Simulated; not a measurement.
# GdTaO3: one candidate of a structure search, part 2 of 3

Aim: relax a trial structure of GdTaO3 and see where it ends.

DFT PBE, scalar-relativistic, plane waves, PAW. The steps go on from the part before.

### Step 4. Relaxation on the finer mesh

The end of the coarse run is made exact in the group found at a tolerance of 0.06 Å and reduced to its primitive cell.

Contents of input.yaml:

```yaml
crystal:
  lattice:
    - [4.1543364883, 0.0, 0.0]
    - [0.0, 4.1543364883, 0.0]
    - [0.0, 0.0, 4.0185376583]
  atoms:
    - { symbol: Gd, position: [0.5, 0.5, 0.6409549151], spin: 7.27 }
    - { symbol: Ta, position: [0.0, 0.0, 0.964107885] }
    - { symbol: O, position: [0.0, 0.0, 0.4584255495] }
    - { symbol: O, position: [0.5, 0.0, 0.9402562852] }
    - { symbol: O, position: [0.0, 0.5, 0.9402562852] }
basis:
  ecutwfc: 420
kpoints:
  mp_grid: { grid: [10, 10, 10] }
hamiltonian:
  xc: pbe
scf:
  occupations: { method: gaussian, width: 0.1 }
output:
  forces: true
  stress: true
  eigenvalues: true
  populations: true
  write_density: true
  write_potential: true
  elf: true
  volumetric_format: npy
magnetization:
  spin_polarized: true
relax:
  adjacent_minimum: "off"
  f_tol: 0.01
  max_steps: 80
  cell: { stress_tol: 0.05 }
```

The run is started by

```sh
> dft run input.yaml --threads 1 --pin off --max-ram 2560MiB --backend cpu --events-out ev --progress --plain --runs-dir out
```

Standard output:

```text
Warning: RAYON_NUM_THREADS=1 ignored (pool sized by the plan → 1); use --threads N
Gd: projections on atomic orbitals take those of the free atom [Kr 4d10] 4f7 5s2 5p6 5d1 6s2, of charge +0.00 (hamiltonian.pseudopotentials.projection_atoms); the dataset's partial waves leave at most 2.5e-4 of an orbital's norm unspanned inside its sphere
Engine: dft, x86_64-unknown-linux-gnu
Pseudopotentials: kind: paw
Pseudopotential: Gd, paw, valence charge 18, recommended cutoff 420 eV (normal), Gd.paw
Pseudopotential: Ta, paw, valence charge 13, recommended cutoff 420 eV (normal), Ta.paw
Pseudopotential: O, paw, valence charge 6, recommended cutoff 420 eV (normal), O.paw
Functional definition: PBE
  parameter kappa = 0.804
  parameter beta = 0.06672455060314922
  exchange = pbe_x(kappa = kappa, mu = beta*pi^2/3)
  correlation = pbe_c(beta = beta)
Crystal: 5 atoms, lattice volume = 69.354 Å³
Basis set: ecut = 420 eV, 1341 PW (Γ), exchange–correlation on 60×60×54 points (8 copies of the dense FFT grid, shifted against one another)
Bands: 34, of which v1, the nominal top of the filled ones, is band 25 counted from 1 (24 counted from 0)
Symmetry: 8 space group operations
Space group: P4mm (ITA 99), of the structure as read, at distance tolerance 4.1e-5 Å
Magnetic group: BNS 99.163 (UNI 823), of the structure as read, at distance tolerance 4.1e-5 Å
k-points: 126 of 1000 (time reversal used)
Non-local potential: Gd, projectors of the file, l = 0: 3, l = 1: 2, l = 2: 2, l = 3: 3
Non-local potential: Ta, projectors of the file, l = 0: 3, l = 1: 2, l = 2: 2, l = 3: 1
Non-local potential: O, projectors of the file, l = 0: 2, l = 1: 2, l = 2: 1
PAW form: soft (Blöchl's): semilocal exchange-correlation on the pseudo side does not see the compensation charge
PAW one-centre angular grid: Gd, 590 points (default); XC on 64 Gauss nodes
PAW one-centre angular grid: Ta, 590 points (default); XC on 64 Gauss nodes
PAW one-centre angular grid: O, 110 points (default); XC on 64 Gauss nodes
Initial density: superposition of atomic densities (chi_scale 0.1, normalization cell, long waves kept (reshape's long-wave potential 0.00 eV rms))
Starting moments: Σ|m| = 7.27 μB on 1 of 5 sites
Initial wavefunctions: pseudopotential atomic-orbital guess
Functional: x = pbe(κ = 0.804, μ = 0.2195149727645171), c = pbe(β = 0.06672455060314922)
SCF iter   1: F=—  HF=-20973.821826 eV  |F-HF|=—  |Δ(HF+E_count)|=         —  Δρ=4.87e-2 (↑4.87e-2 ↓4.52e-2)  dr2=9.44e0  dr2_m=2.74e-2  M=6.983 μB ∫|m|=7.139 μB  β_m=0.30  ethr=3.10e-3  ⟨swp⟩=5.6  Hψ=35151  notcnv=0
Mixer restart at iter 1: flushing history
preconditioner: auto → Kerker (q_TF=auto, 2.575 Å⁻¹)  [metal: Δε(μ)=0.004 eV  Ē_g=11.844 eV  σ=0.100 eV  W_gap=0.02  n_scr=18 (ndim 8)  ℏωp=27.8 eV  f_vac=0.000  D(μ)=8.55/eV (n_scr^D=122)]
spin=Collinear: Kerker preconditioning applied to the charge; magnetization (m = ρ↑ − ρ↓) channel mixes plain (no charge-response kernel on spin).
SCF iter   2: F=—  HF=-20972.961251 eV  |F-HF|=—  |Δ(HF+E_count)|=   8.61e-1  Δρ=2.58e-2 (↑2.52e-2 ↓2.58e-2)  dr2=3.11e0  dr2_m=1.35e-2  M=6.874 μB ∫|m|=7.022 μB  β_m=0.41  ethr=3.10e-3  ⟨swp⟩=3.0  Hψ=18298  notcnv=0  defer=417
SCF iter   3: F=—  HF=-20972.518942 eV  |F-HF|=—  |Δ(HF+E_count)|=   4.42e-1  Δρ=1.38e-2 (↑1.14e-2 ↓1.38e-2)  dr2=8.76e-1  dr2_m=5.07e-3  M=6.745 μB ∫|m|=6.911 μB  β_m=0.55  ethr=3.10e-3  ⟨swp⟩=2.7  Hψ=13135  notcnv=0  defer=451
SCF iter   4: F=—  HF=-20972.265889 eV  |F-HF|=—  |Δ(HF+E_count)|=   2.53e-1  Δρ=6.27e-3 (↑4.87e-3 ↓6.27e-3)  dr2=1.34e-1  dr2_m=2.41e-3  M=6.613 μB ∫|m|=6.855 μB  β_m=0.77  ethr=1.79e-3  ⟨swp⟩=3.0  Hψ=16831  notcnv=0  defer=463
SCF iter   5: F=—  HF=-20972.325624 eV  |F-HF|=—  |Δ(HF+E_count)|=   5.97e-2  Δρ=5.33e-3 (↑3.93e-3 ↓5.33e-3)  dr2=4.76e-2  dr2_m=3.86e-3  M=6.690 μB ∫|m|=6.952 μB  β_m=0.89  ethr=2.73e-4  ⟨swp⟩=2.7  Hψ=17296  notcnv=0  defer=463
SCF iter   6: F=—  HF=-20972.353714 eV  |F-HF|=—  |Δ(HF+E_count)|=   2.81e-2  Δρ=3.69e-3 (↑2.79e-3 ↓3.69e-3)  dr2=1.58e-2  dr2_m=2.15e-3  M=6.792 μB ∫|m|=7.067 μB  β_m=0.94  ethr=9.71e-5  ⟨swp⟩=2.1  Hψ=16478  notcnv=0  defer=461
SCF iter   7: F=—  HF=-20972.361420 eV  |F-HF|=—  |Δ(HF+E_count)|=   7.71e-3  Δρ=1.52e-3 (↑9.19e-4 ↓1.52e-3)  dr2=2.29e-3  dr2_m=5.71e-4  M=6.851 μB ∫|m|=7.111 μB  β_m=0.97  ethr=3.23e-5  ⟨swp⟩=2.1  Hψ=17498  notcnv=0  defer=447
SCF iter   8: F=—  HF=-20972.364471 eV  |F-HF|=—  |Δ(HF+E_count)|=   3.05e-3  Δρ=6.74e-4 (↑6.03e-4 ↓6.74e-4)  dr2=8.75e-4  dr2_m=5.64e-5  M=6.892 μB ∫|m|=7.144 μB  β_m=0.95  ethr=4.68e-6  ⟨swp⟩=2.0  Hψ=15631  notcnv=0  defer=452
SCF iter   9: F=—  HF=-20972.364497 eV  |F-HF|=—  |Δ(HF+E_count)|=   2.57e-5  Δρ=4.85e-4 (↑4.85e-4 ↓4.47e-4)  dr2=4.05e-4  dr2_m=2.08e-5  M=6.897 μB ∫|m|=7.148 μB  β_m=0.86  ethr=1.79e-6  ⟨swp⟩=2.0  Hψ=12877  notcnv=0  defer=454
SCF iter  10: F=—  HF=-20972.364536 eV  |F-HF|=—  |Δ(HF+E_count)|=   3.90e-5  Δρ=1.09e-4 (↑1.03e-4 ↓1.09e-4)  dr2=3.75e-5  dr2_m=8.60e-7  M=6.893 μB ∫|m|=7.145 μB  β_m=0.86  ethr=8.27e-7  ⟨swp⟩=2.0  Hψ=13048  notcnv=0  defer=453
SCF iter  11: F=—  HF=-20972.365490 eV  |F-HF|=—  |Δ(HF+E_count)|=   9.54e-4  Δρ=6.81e-5 (↑6.62e-5 ↓6.81e-5)  dr2=1.41e-5  dr2_m=6.58e-8  M=6.892 μB ∫|m|=7.144 μB  β_m=0.75  ethr=7.66e-8  ⟨swp⟩=2.0  Hψ=14794  notcnv=0  defer=453
SCF iter  12: F=—  HF=-20972.365489 eV  |F-HF|=—  |Δ(HF+E_count)|=   3.97e-7  Δρ=2.83e-5 (↑2.51e-5 ↓2.83e-5)  dr2=3.39e-6  dr2_m=4.14e-8  M=6.891 μB ∫|m|=7.143 μB  β_m=0.88  ethr=2.87e-8  ⟨swp⟩=2.0  Hψ=13792  notcnv=0  defer=453
SCF iter  13: F=—  HF=-20972.365490 eV  |F-HF|=—  |Δ(HF+E_count)|=   8.43e-7  Δρ=8.56e-6 (↑7.71e-6 ↓8.56e-6)  dr2=3.04e-7  dr2_m=1.90e-9  M=6.891 μB ∫|m|=7.143 μB  β_m=0.94  ethr=6.92e-9  ⟨swp⟩=2.0  Hψ=13896  notcnv=0  defer=453
SCF iter  14: F=—  HF=-20972.365490 eV  |F-HF|=—  |Δ(HF+E_count)|=   1.15e-7  Δρ=3.47e-6 (↑2.18e-6 ↓3.47e-6)  dr2=2.62e-8  dr2_m=1.92e-9  M=6.891 μB ∫|m|=7.143 μB  β_m=0.97  ethr=6.20e-10  ⟨swp⟩=2.3  Hψ=13717  notcnv=0  defer=453
iter 15 did not close the SCF: its close was put off until two iterations running show no level that it waits for move by more than its bar (scf_convergence_deferred on its scf_iter line)
SCF iter  15: F=-20972.365490 eV  HF=-20972.365490 eV  |F-HF|=3.98e-8  |Δ(HF+E_count)|=   2.41e-8  Δρ=7.00e-6 (↑1.15e-6 ↓7.00e-6)  dr2=4.16e-8  dr2_m=7.73e-9  M=6.891 μB ∫|m|=7.143 μB  β_m=0.98  ethr=5.34e-11  ⟨swp⟩=13.3  Hψ=60526  notcnv=0
SCF iter  16: F=-20972.365490 eV  HF=-20972.365490 eV  |F-HF|=3.60e-10  |Δ(HF+E_count)|=   1.62e-9  Δρ=6.48e-7 (↑3.16e-7 ↓6.48e-7)  dr2=5.54e-10  dr2_m=5.05e-11  M=6.891 μB ∫|m|=7.143 μB  ethr=5.34e-11  ⟨swp⟩=6.7  Hψ=46750  notcnv=0
SCF 1 converged in 16 iterations: F = -20972.365490 eV  dr2 = 5.54e-10
relax step   1: F+E_penalty+E_count = -20972.36549034 eV  Δ(F+E_penalty+E_count) = +0.000e0 eV  max|allowed force component| = 9.402e-2 eV/Å  Δτ_max = 0.0000 Å  P = -0.326 GPa  Ω = 69.354 Å³  (16 SCF iters, dr2 threshold 1.00e-7 eV, accepted)
[... from here on, the SCF cycles and remarks between the steps are left out ...]
relax step   2: F+E_penalty+E_count = -20972.37115031 eV  Δ(F+E_penalty+E_count) = -5.660e-3 eV  max|allowed force component| = 7.743e-2 eV/Å  Δτ_max = 0.0181 Å  P = +0.038 GPa  Ω = 69.025 Å³  energy of the carried Pulay correction = +1.087e-3 eV  (9 SCF iters, dr2 threshold 5.00e-7 eV, accepted)
relax step   3: F+E_penalty+E_count = -20972.37311283 eV  Δ(F+E_penalty+E_count) = -1.963e-3 eV  max|allowed force component| = 8.867e-2 eV/Å  Δτ_max = 0.0666 Å  P = -1.311 GPa  Ω = 68.913 Å³  energy of the carried Pulay correction = +1.459e-3 eV  (11 SCF iters, dr2 threshold 5.00e-7 eV, accepted)
relax step   4: F+E_penalty+E_count = -20972.37745258 eV  Δ(F+E_penalty+E_count) = -4.340e-3 eV  max|allowed force component| = 1.060e-2 eV/Å  Δτ_max = 0.0020 Å  P = +0.229 GPa  Ω = 68.332 Å³  energy of the carried Pulay correction = +3.392e-3 eV  (10 SCF iters, dr2 threshold 5.00e-7 eV, accepted)
relax step   5: F+E_penalty+E_count = -20972.37715737 eV  Δ(F+E_penalty+E_count) = +2.952e-4 eV  max|allowed force component| = 8.941e-3 eV/Å  Δτ_max = 0.0045 Å  P = +0.022 GPa  Ω = 68.449 Å³  energy of the carried Pulay correction = +3.000e-3 eV  (8 SCF iters, dr2 threshold 1.60e-7 eV, accepted)
relax step   6: F+E_penalty+E_count = -20972.37468949 eV  Δ(F+E_penalty+E_count) = +2.468e-3 eV  max|allowed force component| = 9.114e-3 eV/Å  Δτ_max = 0.0000 Å  P = -0.047 GPa  Ω = 68.449 Å³  stress off target by 7.66e-2 GPa  SCF on the basis re-selected at this cell (its energy is not comparable with the rows above)  (11 SCF iters)
relax step   7: F+E_penalty+E_count = -20972.37480403 eV  Δ(F+E_penalty+E_count) = -1.145e-4 eV  max|allowed force component| = 1.959e-3 eV/Å  Δτ_max = 0.0016 Å  P = -0.007 GPa  Ω = 68.419 Å³  energy of the carried Pulay correction = +1.001e-4 eV  (10 SCF iters, dr2 threshold 1.47e-8 eV, accepted)
relax step   8: F+E_penalty+E_count = -20972.37470236 eV  Δ(F+E_penalty+E_count) = +1.017e-4 eV  max|allowed force component| = 1.966e-3 eV/Å  Δτ_max = 0.0000 Å  P = -0.008 GPa  Ω = 68.419 Å³  stress off target by 1.64e-2 GPa  SCF on the basis re-selected at this cell (its energy is not comparable with the rows above)  (7 SCF iters)
basis re-selected at this cell: Δ(F+E_penalty+E_count) = +1.017e-4 eV, ΔP = -0.001 GPa vs the last step (what re-selecting the basis moved, of the pressure what is left beyond the Pulay correction that the steps carried, after the strain that the cell walked since its last selection, with what the two solves' SCF thresholds leave and, on support functions, any second-order correction that the steps lacked; it is no measure of the basis error at this ecutwfc). This SCF's stress stands 1.64e-2 GPa from its target on what of the cell is left free (relax.cell.stress_tol is 5.00e-2 GPa) and its largest allowed force component is 1.97e-3 eV/Å (relax.f_tol is 1.00e-2 eV/Å): within both
SCF converged after 7 iterations
Magnetization: 6.8284 μB (27.9142 up, 21.0858 down)
Absolute magnetization: 7.0203 μB (∫|ρ↑−ρ↓|, with the PAW one-centre terms)
Spin contamination: 0.1751 ħ² per cell (⟨S²⟩ above its minimum at these occupations)
Per-site moments (μB) at R_I (Å): [(6.6063778102624715, 1.0081277378827473), (-0.031307725945320324, 0.8268387966091276), (-0.001404302677909813, 0.8268387966091276), (-0.005142934577472889, 0.8488730210661087), (-0.005142934577472918, 0.8488730210661087)]
Free energy (F): -20972.374702 eV
Harris-Foulkes:  -20972.374702 eV  (|F-HF|=7.28e-12)
Internal energy: -20972.353771 eV  (E = F + TS)
E sigma→0 (E₀):  -20972.364237 eV
Entropy (-TS):   -0.020932 eV (-4.186 meV/atom)
Fermi energy:    15.381336 eV
--- Per-component energies (eV) ---
  E_band       = -106.922688
  E_kinetic    = 1290.055217
  E_local      = -3615.855574  (includes V_loc(G=0)·N_el)
  E_nonlocal   = 463.388666
  E_hartree    = 1413.361562
  E_xc         = -670.765797
  E_vxc        = -736.650608  (∫ρ·V_xc dr)
  E_paw        = -15328.571268  (= ΣΔE_a)
  E_vpaw       = -334.591098  (= ΣTr[D̂ρ^β])
  E_aug_tail   = 0.007572  (compensation charges beyond the density's cutoff)
  E_ewald      = -4523.974149
  E_smearing   = -0.020932  (= −TS)
  E_closure    = -0.000000  (closes the sum)
  Σ components = -20972.374702   (vs F -20972.374702, Δ=0.00e0)
--- Forces (eV/Å), atoms counted from 1 ---
  atom   1  Gd    -0.00000000    -0.00000000    -0.00076703
  atom   2  Ta    -0.00000000    -0.00000000     0.00196478
  atom   3  O      0.00000000     0.00000000     0.00000869
  atom   4  O     -0.00000000    -0.00000000    -0.00060732
  atom   5  O      0.00000000    -0.00000000    -0.00060732
  max |Σ_I F_I| component: 8.20e-6 eV/Å
--- Stress (GPa, compression-positive) ---
       -0.004009      -0.000000       0.000000
       -0.000000      -0.004009       0.000000
        0.000000       0.000000      -0.016434
  P = ⅓ Tr σ = -0.0082 GPa (-0.082 kbar)
--- Band table (eV; the first three rows and the last of 252) ---
  k-point 0 ↑: bands = ["-54.3909", "-30.5278", "-21.0330", "-21.0247", "-21.0247", "-8.4740", "-8.1117", "-8.1117", "-6.0236", "-5.6556", "-5.1716", "8.3564", "8.4715", "8.4715", "9.3940", "9.4159", "9.4159", "10.4510", "10.4510", "10.4766", "10.6933", "10.6933", "10.7818", "10.7821", "10.7930", "10.9942", "10.9942", "13.4356", "14.4964", "14.4964", "14.6093", "16.1836", "16.7450", "18.5712"]
[... 3 lines left out ...]
--- Relaxed structure (6 steps of the walk, 6 accepted, 2 SCFs on fresh bases) ---
  F+E_penalty+E_count = -20972.37470236 eV   max|allowed force component| = 1.966e-3 eV/Å   (the final SCF, on the basis selected at the relaxed cell)
  cell:  # Å, volume = 68.4189 Å³
    - [4.11252745787206, -9.73692218324391e-35, -9.347445295914154e-33]
    - [-9.73692218324391e-35, 4.11252745787206, 0.0]
    - [-9.041891776537684e-33, 0.0, 4.045370394276423]
  atoms:
    - { symbol: Gd, position: [0.5, 0.5, 0.6204455608034949] }
    - { symbol: Ta, position: [3.8014796318142847e-34, 0.0, 0.9670753136283902] }
    - { symbol: O, position: [1.2517067080364116e-34, 0.0, 0.46256954367105807] }
    - { symbol: O, position: [0.5, 1.3363823550460978e-51, 0.9469552509485282] }
    - { symbol: O, position: [4.72866978591533e-34, 0.5, 0.9469552509485282] }
--- Löwdin populations: 5 sites ---
  site symbol       q [e]    m [muB]
     0     Gd     17.1520     6.9112
     1     Ta     11.7542    -0.0741
     2      O      6.6804    -0.0005
     3      O      6.6301    -0.0013
     4      O      6.6301    -0.0013
  spilling = 0.003125 (of n_electrons = 49.000000)
```

It took 24 min on 1 thread of Intel Xeon at 2.50GHz (Skylake/Cascade Lake), shared host; peak memory 0.73 GiB.

The steps of the relaxation:

| step | energy from step 1 (eV/cell) | largest force component (eV/Å) | pressure (GPa) | volume (Å³) |
| --- | --- | --- | --- | --- |
| 1 | 0.0000 | 0.0940 | -0.33 | 69.35 |
| 2 | -0.0057 | 0.0774 | 0.04 | 69.02 |
| 3 | -0.0076 | 0.0887 | -1.31 | 68.91 |
| 4 | -0.0120 | 0.0106 | 0.23 | 68.33 |
| 5 | -0.0117 | 0.0089 | 0.02 | 68.45 |
| 6 | -0.0092 | 0.0091 | -0.05 | 68.45 |
| 7 | -0.0093 | 0.0020 | -0.01 | 68.42 |
| 8 | -0.0092 | 0.0020 | -0.01 | 68.42 |

Step 1 is the start. Steps 6, 8 each repeat the geometry before them on a plane-wave basis chosen anew, so the energy can jump there without any move.

|  | before | after | change |
| --- | --- | --- | --- |
| a (Å) | 4.154 | 4.113 | -1.0 % |
| b (Å) | 4.154 | 4.113 | -1.0 % |
| c (Å) | 4.019 | 4.045 | +0.7 % |
| volume (Å³/atom) | 13.87 | 13.68 | -1.3 % |
| shortest distance (Å) | 1.986 | 2.004 | +0.9 % |
| space group (0.01 Å) | P4mm | P4mm | same |

The run keeps the 8 symmetry operations of the start, so it could not have lowered the symmetry.

By site:

```
atom  moment in the atom's sphere (μB)  Löwdin electrons
 Gd1                              6.61             17.15
 Ta2                             -0.03             11.75
  O3                              0.00              6.68
  O4                             -0.01              6.63
  O5                             -0.01              6.63
```

The Löwdin counts miss 0.15 of the 49 electrons, which the atomic orbitals do not span, so they are no charges.

Density in a lattice plane of the grid's cell (edges 4.11 and 4.05 Å, at 0.000 of the third edge), which holds Ta and O.

Values in e/Å³, 12 rows by 12 columns:
```
3.91 4.38 2.33 0.70 1.35 4.85 7.02 4.85 1.35 0.70 2.33 4.38
3.74 2.97 1.21 0.44 0.77 2.31 3.52 2.31 0.77 0.44 1.21 2.97
1.26 0.89 0.40 0.23 0.31 0.59 0.78 0.59 0.31 0.23 0.40 0.89
0.92 0.68 0.34 0.17 0.13 0.16 0.18 0.16 0.13 0.17 0.34 0.68
3.46 2.12 0.70 0.21 0.08 0.07 0.06 0.07 0.08 0.21 0.70 2.12
7.03 4.53 1.24 0.27 0.08 0.04 0.03 0.04 0.08 0.27 1.24 4.53
6.89 4.41 1.21 0.26 0.07 0.04 0.03 0.04 0.07 0.26 1.21 4.41
2.96 1.82 0.64 0.19 0.07 0.05 0.04 0.05 0.07 0.19 0.64 1.82
0.95 0.69 0.34 0.15 0.10 0.11 0.12 0.11 0.10 0.15 0.34 0.69
1.71 1.22 0.49 0.22 0.24 0.40 0.51 0.40 0.24 0.22 0.49 1.22
4.12 3.44 1.45 0.43 0.63 1.62 2.41 1.62 0.63 0.43 1.45 3.44
3.45 4.40 2.50 0.72 1.26 4.46 6.60 4.46 1.26 0.72 2.50 4.40
```
Columns run along the first of these edges and rows up along the second, over one cell in 12 and 12 even steps from the bottom left corner. Atoms in the plane (fractional): Ta at (0.00, 0.97), O at (0.00, 0.46), O at (0.50, 0.95).

ELF in the same plane.

Ten even steps from '0' (0.01) to '9' (0.83):
```
015764259974347995246751
347863259986568995236874
788852148998889984125888
776531136899999863113567
333211124688988642111233
322211112356665321111222
776543100123332100134567
999875310001110001357899
889997420000000002479998
468998631000000013689986
358998631000000013689985
678998631000000013689987
999986420000000002468999
998764210000100001246789
444332100123332100123344
222111112356665321111122
665421124688988642112456
888752137999999973125788
468863248999999984236886
025774249987678994247752
```
Columns run along the first of these edges and rows up along the second, over one cell in 24 and 20 even steps from the bottom left corner. Atoms in the plane (fractional): Ta at (0.00, 0.97), O at (0.00, 0.46), O at (0.50, 0.95).

Both are smooth fields of the valence electrons: close to the nuclei they are not physical.

Spin density (up less down) in a lattice plane of the grid's cell (edges 4.11 and 4.05 Å, at 0.000 of the third edge), which holds Ta and O.

Ten even steps from ' ' (-0.02 e/Å³) to '@' (0.05 e/Å³):
```
::::::::----------======--======----------::::::
::::::::::::--------::      ::--------::::::::::
::::....::::::----::::......::::----::::::....::
--::::..::::::::--::::::::::::::--::::::::..::::
----::::::::::----------------------::::::::::--
----::::::::::----------------------::::::::::--
------::::------------------------------::::----
------------------------------------------------
==----------------------------------------------
------::----------------------------------::----
----::::----------------------------------::::--
------------------------------------------------
------------------------------------------------
------------------------------------------------
------::::::--------------------------::::::----
----::::::::::----------------------::::::::::--
--::::::::::::::------------------::::::::::::::
::::......::::::----==========----::::::......::
::::....::::::----==++##%%##++==----::::::....::
::::::::::--------==**@@@@@@**==--------::::::::
```
Columns run along the first of these edges and rows up along the second, over one cell in 24 and 20 even steps from the bottom left corner. Atoms in the plane (fractional): Ta at (0.00, 0.97), O at (0.00, 0.46), O at (0.50, 0.95).

Maxima of ELF outside the ion cores: 0.83 in the shell around O, 0.6 Å from O.

(Continued in part 3 of 3.)
